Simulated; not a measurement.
**TiC: stress in a strained cell**

Aim: deform TiC (zz strain of -1 %) and compute stress, forces and field gradients with LAPW, PAW and all-electron datasets made for the crystal.

Computed with an electronic-structure code (DFT PBE, scalar-relativistic, unless a step's input says otherwise).

**1. The structure to begin with**

It takes space group Fm-3m (No. 225, cubic). Conventional cell: a = 4.328 Å, b = 4.328 Å, c = 4.328 Å, α = 90.00°, β = 90.00°, γ = 90.00°. Around Ti (site symmetry m-3m) lie 6 C at 2.16 Å. C (site symmetry m-3m) is surrounded by 6 Ti at 2.16 Å.

As a file:

```
CELL_PARAMETERS angstrom
0.00000 2.16400 2.16400
2.16400 0.00000 2.16400
2.16400 2.16400 0.00000
ATOMIC_POSITIONS crystal
Ti 0.00000 0.00000 0.00000
C 0.50000 0.50000 0.50000
```

Atoms are numbered in the order of the input: Ti1, C2.

**2. After the deformation**

Space group Fm-3m before, I4/mmm after.

**3. All-electron LAPW**

Contents of input.yaml:

```yaml
crystal:
  lattice:
    - [0.0, 2.164, 2.14236]
    - [2.164, 0.0, 2.14236]
    - [2.164, 2.164, 0.0]
  atoms:
    - { symbol: Ti, position: [0.0, 0.0, 0.0] }
    - { symbol: C, position: [0.5, 0.5, 0.5] }
kpoints:
  mp_grid: { grid: [16, 16, 16] }
  band_path:
    path:
      - [0.0, 0.0, 0.0]
      - [0.0, 0.5, 0.5]
      - [0.25, 0.75, 0.5]
      - [0.0, 0.5, 0.0]
      - [0.0, 0.0, 0.0]
      - [0.5, 0.5, 0.0]
      - [0.3775380063, 0.6224619937, 0.0]
      - [-0.3775380063, 0.3775380063, 0.0]
      - [0.0, 0.0, 0.0]
    npoints: 5
scf:
  occupations: { method: fermi_dirac, width: 0.03 }
hamiltonian:
  xc: pbe
  pseudopotentials: { kind: all_electron, lapw: { basis_error: 0.001 } }
output:
  forces: true
  stress: true
  eigenvalues: true
```

Command:

```
$ dft run input.yaml --threads 1 --pin off --max-ram 3072MiB --backend cpu --events-out ev --progress --plain --runs-dir out
```

Log:

```text
LAPW: plane waves up to 9.149 Å⁻¹, error target 1.0e-3 eV per atom; small_component_spin mean_spin; C in spheres of 0.930 Å, 6 of its electrons in bands, Dirac shells []; Ti in spheres of 1.213 Å, 18 of its electrons in bands, Dirac shells []
Engine: dft
Pseudopotentials: kind: all_electron
Pseudopotential: Ti, LAPW, valence charge 18, Koelling and Harmon's equation, gaussian nucleus
Pseudopotential: C, LAPW, valence charge 6, Koelling and Harmon's equation, gaussian nucleus
Functional definition: PBE
  parameter kappa = 0.804
  parameter beta = 0.06672455060314922
  exchange = pbe_x(kappa = kappa, mu = beta*pi^2/3)
  correlation = pbe_c(beta = beta)
Crystal: 2 atoms, lattice volume = 20.065 Å³
Basis set: ecut = 318.9207429681824 eV, 259 PW (Γ), exchange–correlation at level 2
Bands: 16, of which v1, the nominal top of the filled ones, is band 12 counted from 1 (11 counted from 0)
Symmetry: 16 space group operations
Space group: I4/mmm (ITA 139), of the structure as read, at distance tolerance 2.7e-5 Å
k-points: 349 of 4096
Non-local potential: Ti, projectors of the file, none
Non-local potential: C, projectors of the file, none
Initial density: superposition of atomic densities (chi_scale 0.1, normalization cell, long waves kept (reshape's long-wave potential 0.00 eV rms))
Initial wavefunctions: plane waves of lowest kinetic energy (no species holds an atomic orbital)
Functional: x = pbe(κ = 0.804, μ = 0.2195149727645171), c = pbe(β = 0.06672455060314922)
iter 1 solved again at ethr=2.67e-2 eV; its pass at ethr=1.00e-1 eV (dr2=6.40e0 eV) is discarded
SCF iter   1: F=—  HF=-24274.162315 eV  |F-HF|=—  |Δ(HF+E_count)|=         —  Δρ=1.61e-1  dr2=6.40e0  ethr=2.67e-2  ⟨swp⟩=2.0  Hψ=34864  notcnv=0
preconditioner: auto → none  [metal: Δε(μ)=0.013 eV  Ē_g=20.647 eV  σ=0.030 eV  W_gap=0.11  n_scr=8 (ndim 8)  ℏωp=31.0 eV  f_vac=0.000  D(μ)=0.18/eV (n_scr^D=0)  sad-step TF]
iter 2 solved again at ethr=2.31e-3 eV; its pass at ethr=2.67e-2 eV (dr2=5.54e-1 eV) is discarded
SCF iter   2: F=—  HF=-24272.353832 eV  |F-HF|=—  |Δ(HF+E_count)|=    1.81e0  Δρ=5.60e-2  dr2=5.53e-1  ethr=2.31e-3  ⟨swp⟩=2.0  Hψ=29528  notcnv=0
SCF iter   3: F=—  HF=-24271.850286 eV  |F-HF|=—  |Δ(HF+E_count)|=   5.04e-1  Δρ=1.84e-2  dr2=6.63e-2  ethr=2.30e-3  ⟨swp⟩=3.0  Hψ=17525  notcnv=0
SCF iter   4: F=—  HF=-24271.868246 eV  |F-HF|=—  |Δ(HF+E_count)|=         —  Δρ=9.39e-3  dr2=1.65e-2  ethr=2.76e-4  ⟨swp⟩=2.0  Hψ=17186  notcnv=0
the basis was enlarged: its passes take 111.5 KiB over the memory plan, 1 of 1 planned eigensolver slots
SCF iter   5: F=—  HF=-24271.854643 eV  |F-HF|=—  |Δ(HF+E_count)|=   1.36e-2  Δρ=9.30e-4  dr2=1.41e-4  ethr=6.86e-5  ⟨swp⟩=2.4  Hψ=17331  notcnv=0
SCF iter   6: F=—  HF=-24271.854529 eV  |F-HF|=—  |Δ(HF+E_count)|=   1.14e-4  Δρ=7.55e-5  dr2=4.87e-7  ethr=5.87e-7  ⟨swp⟩=3.0  Hψ=16944  notcnv=0
SCF iter   7: F=—  HF=-24271.854528 eV  |F-HF|=—  |Δ(HF+E_count)|=   6.19e-7  Δρ=5.08e-5  dr2=5.51e-7  ethr=2.03e-9  ⟨swp⟩=3.0  Hψ=17194  notcnv=0
SCF iter   8: F=—  HF=-24271.854528 eV  |F-HF|=—  |Δ(HF+E_count)|=   4.78e-7  Δρ=1.81e-5  dr2=7.45e-8  ethr=2.03e-9  ⟨swp⟩=2.0  Hψ=15797  notcnv=0
SCF iter   9: F=-24271.854527 eV  HF=-24271.854527 eV  |F-HF|=2.73e-10  |Δ(HF+E_count)|=   5.78e-8  Δρ=7.09e-7  dr2=1.07e-10  ethr=3.11e-10  ⟨swp⟩=2.0  Hψ=15803  notcnv=0
SCF 1 converged in 9 iterations: F = -24271.854527 eV  dr2 = 1.07e-10
NSCF: frozen V_eff on 41 k-points
SCF converged after 9 iterations
Free energy (F): -24271.854527 eV
Harris-Foulkes:  -24271.854527 eV  (|F-HF|=2.73e-10)
Internal energy: -24271.853292 eV  (E = F + TS)
E sigma→0 (E₀):  -24271.853910 eV
Entropy (-TS):   -0.001235 eV (-0.618 meV/atom)
Fermi energy:    15.347008 eV
--- Per-component energies (eV) ---
  E_band       = -3135.300208
  E_kinetic    = 24493.565867
  E_xc         = -1296.037010
  E_electrostatic = -47469.382149  (all electrons and nuclei)
  E_smearing   = -0.001235  (= −TS)
  E_closure    = 0.000000  (closes the sum)
  E_atoms      = -24254.253874  (free atoms, spherical and without spin; not in F)
  Σ components = -24271.854527   (vs F -24271.854527, Δ=0.00e0)
  Basis errors (estimates in eV, not in F): energy 3.1e-4 per atom: plane waves 2.7e-4 (1.6e-4 summed), levels above the bands 5.1e-30, relativity 2.3e-8, radial functions 4.0e-5, core shells 3.0e-7; eigenvalues (radial functions only) 2.8e-6; not estimated: angular momenta, meshes, grids; target (lapw.basis_error) 1.0e-3; muffin-tin radii C 0.930 Å, Ti 1.213 Å
--- Forces (eV/Å), atoms counted from 1 ---
  atom   1  Ti    -0.00000000     0.00000000    -0.00000000
  atom   2  C      0.00000000    -0.00000000     0.00000000
  max |Σ_I F_I| component: 4.34e-30 eV/Å
--- Stress (GPa, compression-positive) ---
        2.142436       0.000000       0.000000
        0.000000       2.142436       0.000000
        0.000000       0.000000       6.184063
  P = ⅓ Tr σ = 3.4896 GPa (34.896 kbar)
--- Band table (eV; the first three rows and the last of 349) ---
  k-point 0: bands = ["-422.7443", "-422.7443", "-422.7350", "-249.2667", "-41.1577", "-17.1915", "-17.1915", "-17.1792", "2.8974", "16.0319", "16.0319", "16.1079", "17.0315", "17.0315", "17.0662", "17.0707"]
  k-point 1: bands = ["-422.7443", "-422.7443", "-422.7350", "-249.2667", "-41.1548", "-17.2094", "-17.1936", "-17.1838", "2.9875", "15.6022", "15.8158", "15.8729", "16.3828", "16.4121", "17.2931", "18.0631"]
  k-point 2: bands = ["-422.7443", "-422.7443", "-422.7350", "-249.2667", "-41.1464", "-17.2669", "-17.1995", "-17.1898", "3.2520", "14.7152", "15.0414", "15.0858", "16.4688", "16.4950", "17.6329", "19.1357"]
  k-point 348: bands = ["-422.7443", "-422.7443", "-422.7350", "-249.2667", "-41.0523", "-17.6388", "-17.3735", "-17.3735", "5.1974", "11.9862", "13.6890", "15.2749", "15.2749", "18.1238", "18.9491", "18.9491"]
```

Wall time 39 s (1 thread of Intel Xeon Platinum 8375C at 2.90GHz (Ice Lake), shared host); peak memory 0.66 GiB.

Result: pressure 3.49 GPa; no gap.

**4. PAW on the default files**

Contents of input.yaml:

```yaml
crystal:
  lattice:
    - [0.0, 2.164, 2.14236]
    - [2.164, 0.0, 2.14236]
    - [2.164, 2.164, 0.0]
  atoms:
    - { symbol: Ti, position: [0.0, 0.0, 0.0] }
    - { symbol: C, position: [0.5, 0.5, 0.5] }
kpoints:
  mp_grid: { grid: [16, 16, 16] }
scf:
  occupations: { method: fermi_dirac, width: 0.03 }
hamiltonian:
  xc: pbe
  pseudopotentials: { kind: paw }
output:
  forces: true
  stress: true
  eigenvalues: true
  efg: { contact_densities: true }
  write_density: true
  write_potential: true
  elf: true
  volumetric_format: npy
```

Command:

```
$ dft run input.yaml --threads 1 --pin off --max-ram 3072MiB --backend cpu --events-out ev --progress --plain --runs-dir out
```

Log:

```text
[... 1 set-up line as earlier in the session ...]
Pseudopotentials: kind: paw
Pseudopotential: Ti, paw, valence charge 12, recommended cutoff 420 eV (normal)
Pseudopotential: C, paw, valence charge 4, recommended cutoff 420 eV (normal)
[... 5 set-up lines as earlier in the session ...]
Crystal: 2 atoms, lattice volume = 20.065 Å³
Basis set: ecut = 420 eV, 395 PW (Γ), exchange–correlation on 48×48×48 points (8 copies of the dense FFT grid, shifted against one another)
Bands: 12, of which v1, the nominal top of the filled ones, is band 8 counted from 1 (7 counted from 0)
[... 2 set-up lines as earlier in the session ...]
k-points: 349 of 4096
Non-local potential: Ti, projectors of the file, l = 0: 3, l = 1: 2, l = 2: 3, l = 3: 1
Non-local potential: C, projectors of the file, l = 0: 2, l = 1: 2, l = 2: 1
PAW form: soft (Blöchl's): semilocal exchange-correlation on the pseudo side does not see the compensation charge
PAW one-centre angular grid: Ti, 590 points (default); XC on 64 Gauss nodes
PAW one-centre angular grid: C, 110 points (default); XC on 64 Gauss nodes
Initial density: superposition of atomic densities (neutral atoms: chi_scale 0, normalization atom), corrected by the library's trained network
Initial wavefunctions: pseudopotential atomic-orbital guess
[... 1 set-up line as earlier in the session ...]
SCF iter   1: F=—  HF=-2752.267688 eV  |F-HF|=—  |Δ(HF+E_count)|=         —  Δρ=3.80e-3  dr2=2.13e-3  ethr=1.77e-3  ⟨swp⟩=4.3  Hψ=19941  notcnv=0
preconditioner: auto → none  [metal: Δε(μ)=0.015 eV  Ē_g=7.938 eV  σ=0.030 eV  W_gap=0.13  n_scr=8 (ndim 8)  ℏωp=23.4 eV  f_vac=0.000  D(μ)=0.44/eV (n_scr^D=0)  sad-step TF]
SCF iter   2: F=—  HF=-2752.267255 eV  |F-HF|=—  |Δ(HF+E_count)|=   4.34e-4  Δρ=2.42e-3  dr2=9.96e-4  ethr=1.33e-5  ⟨swp⟩=1.0  Hψ=6980  notcnv=0
SCF iter   3: F=—  HF=-2752.267129 eV  |F-HF|=—  |Δ(HF+E_count)|=   1.26e-4  Δρ=1.81e-4  dr2=2.07e-6  ethr=6.23e-6  ⟨swp⟩=2.1  Hψ=4978  notcnv=0
SCF iter   4: F=—  HF=-2752.267131 eV  |F-HF|=—  |Δ(HF+E_count)|=   2.41e-6  Δρ=3.04e-5  dr2=8.66e-8  ethr=1.29e-8  ⟨swp⟩=2.2  Hψ=6736  notcnv=0
iter 5 did not close the SCF: its close was put off for the readings that it lacked (scf_convergence_deferred on its scf_iter line)
SCF iter   5: F=-2752.267131 eV  HF=-2752.267131 eV  |F-HF|=2.34e-9  |Δ(HF+E_count)|=   1.04e-9  Δρ=7.24e-6  dr2=6.37e-9  ethr=5.41e-10  ⟨swp⟩=2.0  Hψ=6577  notcnv=0
SCF iter   6: F=-2752.267131 eV  HF=-2752.267131 eV  |F-HF|=3.39e-10  |Δ(HF+E_count)|=   2.91e-9  Δρ=1.66e-6  dr2=5.19e-10  ethr=3.98e-11  ⟨swp⟩=4.2  Hψ=19102  notcnv=0
SCF 1 converged in 6 iterations: F = -2752.267131 eV  dr2 = 5.19e-10
SCF converged after 6 iterations
Free energy (F): -2752.267131 eV
Harris-Foulkes:  -2752.267131 eV  (|F-HF|=3.39e-10)
Internal energy: -2752.265896 eV  (E = F + TS)
E sigma→0 (E₀):  -2752.266514 eV
Entropy (-TS):   -0.001235 eV (-0.618 meV/atom)
Fermi energy:    14.901192 eV
--- Per-component energies (eV) ---
  E_band       = -107.426494
  E_kinetic    = 363.125018
  E_local      = -768.020074  (includes V_loc(G=0)·N_el)
  E_nonlocal   = 32.022645
  E_hartree    = 312.607727
  E_xc         = -147.651897
  E_vxc        = -184.412827  (∫ρ·V_xc dr)
  E_paw        = -1145.331528  (= ΣΔE_a)
  E_vpaw       = -175.357285  (= ΣTr[D̂ρ^β])
  E_aug_tail   = 0.000151  (compensation charges beyond the density's cutoff)
  E_ewald      = -1399.017940
  E_smearing   = -0.001235  (= −TS)
  E_closure    = 0.000000  (closes the sum)
  Σ components = -2752.267131   (vs F -2752.267131, Δ=0.00e0)
--- Forces (eV/Å), atoms counted from 1 ---
  atom   1  Ti    -0.00000000     0.00000000     0.00000000
  atom   2  C      0.00000000     0.00000000    -0.00000000
  max |Σ_I F_I| component: 6.31e-30 eV/Å
--- Stress (GPa, compression-positive) ---
        2.169287       0.000000       0.000000
        0.000000       2.169287       0.000000
        0.000000       0.000000       6.203088
  P = ⅓ Tr σ = 3.5139 GPa (35.139 kbar)
--- PAW observables at the nuclei: V_zz in 10²¹ V/m², potentials from the cell's mean, atoms counted from 1 ---
  atom   1  Ti V_zz =    -0.847269   η = 0.0000   by run symmetry: allowed
            electrostatic potential = -2533.319237 V   contact ρ = 56786.534439 e/Å³
  atom   2  C  V_zz =    -0.109832   η = 0.0000   by run symmetry: allowed
            electrostatic potential = -422.500971 V   contact ρ = 869.933439 e/Å³
--- Band table (eV; the first three rows and the last of 349) ---
  k-point 0: bands = ["-41.6012", "-17.6335", "-17.6335", "-17.6212", "2.4497", "15.5865", "15.5865", "15.6626", "16.5850", "16.5850", "16.6221", "16.6247"]
  k-point 1: bands = ["-41.5982", "-17.6513", "-17.6355", "-17.6258", "2.5398", "15.1565", "15.3702", "15.4274", "15.9375", "15.9670", "16.8473", "17.6179"]
  k-point 2: bands = ["-41.5899", "-17.7089", "-17.6414", "-17.6317", "2.8046", "14.2695", "14.5956", "14.6400", "16.0235", "16.0497", "17.1872", "18.6913"]
  k-point 348: bands = ["-41.4956", "-18.0811", "-17.8156", "-17.8156", "4.7521", "11.5408", "13.2449", "14.8294", "14.8294", "17.6797", "18.5037", "18.5037"]
```

It took 6.3 s on 1 thread of Intel Xeon Platinum 8375C at 2.90GHz (Ice Lake), shared host; peak memory 0.44 GiB.

This run gives: pressure 3.51 GPa; no gap; Vzz Ti1 -0.85 (η = 0.00), C2 -0.11 (η = 0.00) (10²¹ V/m²).

The fields are shown in the conventional cell of this run's space group, carried over from its grid by interpolation.

Density in a lattice plane of the grid's cell (edges 3.06 and 4.28 Å, at 0.000 of the third edge), which holds Ti and C.

Values in e/Å³, 12 rows by 8 columns:
```
 7.86  4.80  0.73  0.20  0.18  0.20  0.73  4.80
 2.22  1.16  0.28  0.16  0.15  0.16  0.28  1.16
 0.58  0.43  0.24  0.16  0.14  0.16  0.24  0.43
 0.94  0.72  0.38  0.20  0.15  0.20  0.38  0.72
 1.65  1.33  0.62  0.27  0.18  0.27  0.62  1.33
 1.67  1.63  0.77  0.31  0.20  0.31  0.77  1.63
 1.65  1.33  0.62  0.27  0.18  0.27  0.62  1.33
 0.94  0.72  0.38  0.20  0.15  0.20  0.38  0.72
 0.58  0.43  0.24  0.16  0.14  0.16  0.24  0.43
 2.22  1.16  0.28  0.16  0.15  0.16  0.28  1.16
 7.86  4.80  0.73  0.20  0.18  0.20  0.73  4.80
10.13  7.54  1.29  0.24  0.20  0.24  1.29  7.54
```
Columns run along the first of these edges and rows up along the second, over one cell in 8 and 12 even steps from the bottom left corner. Atoms in the plane (fractional): Ti at (0.00, 0.00), C at (0.00, 0.50).

ELF in the same plane.

Ten even steps from '0' (0.00) to '9' (0.78):
```
136753112221135763
677641012221014677
776420012221002467
443211112221111234
443333222222233334
887765432223456778
999998643234689999
779999753235799997
136999853235899963
015899853235899851
136999853235899963
779999753235799997
999998643234689999
887765432223456778
443333222222233334
443211112221111234
776420012221002467
677641012221014677
136753112221135763
004763112221136740
```
Columns run along the first of these edges and rows up along the second, over one cell in 18 and 20 even steps from the bottom left corner. Atoms in the plane (fractional): Ti at (0.00, 0.00), C at (0.00, 0.50).

Both are smooth fields of the valence electrons: close to the nuclei they are not physical.

Maxima of ELF outside the ion cores: 0.80 in the shell around C, 0.7 Å from C.

[end of part 1 of 2]
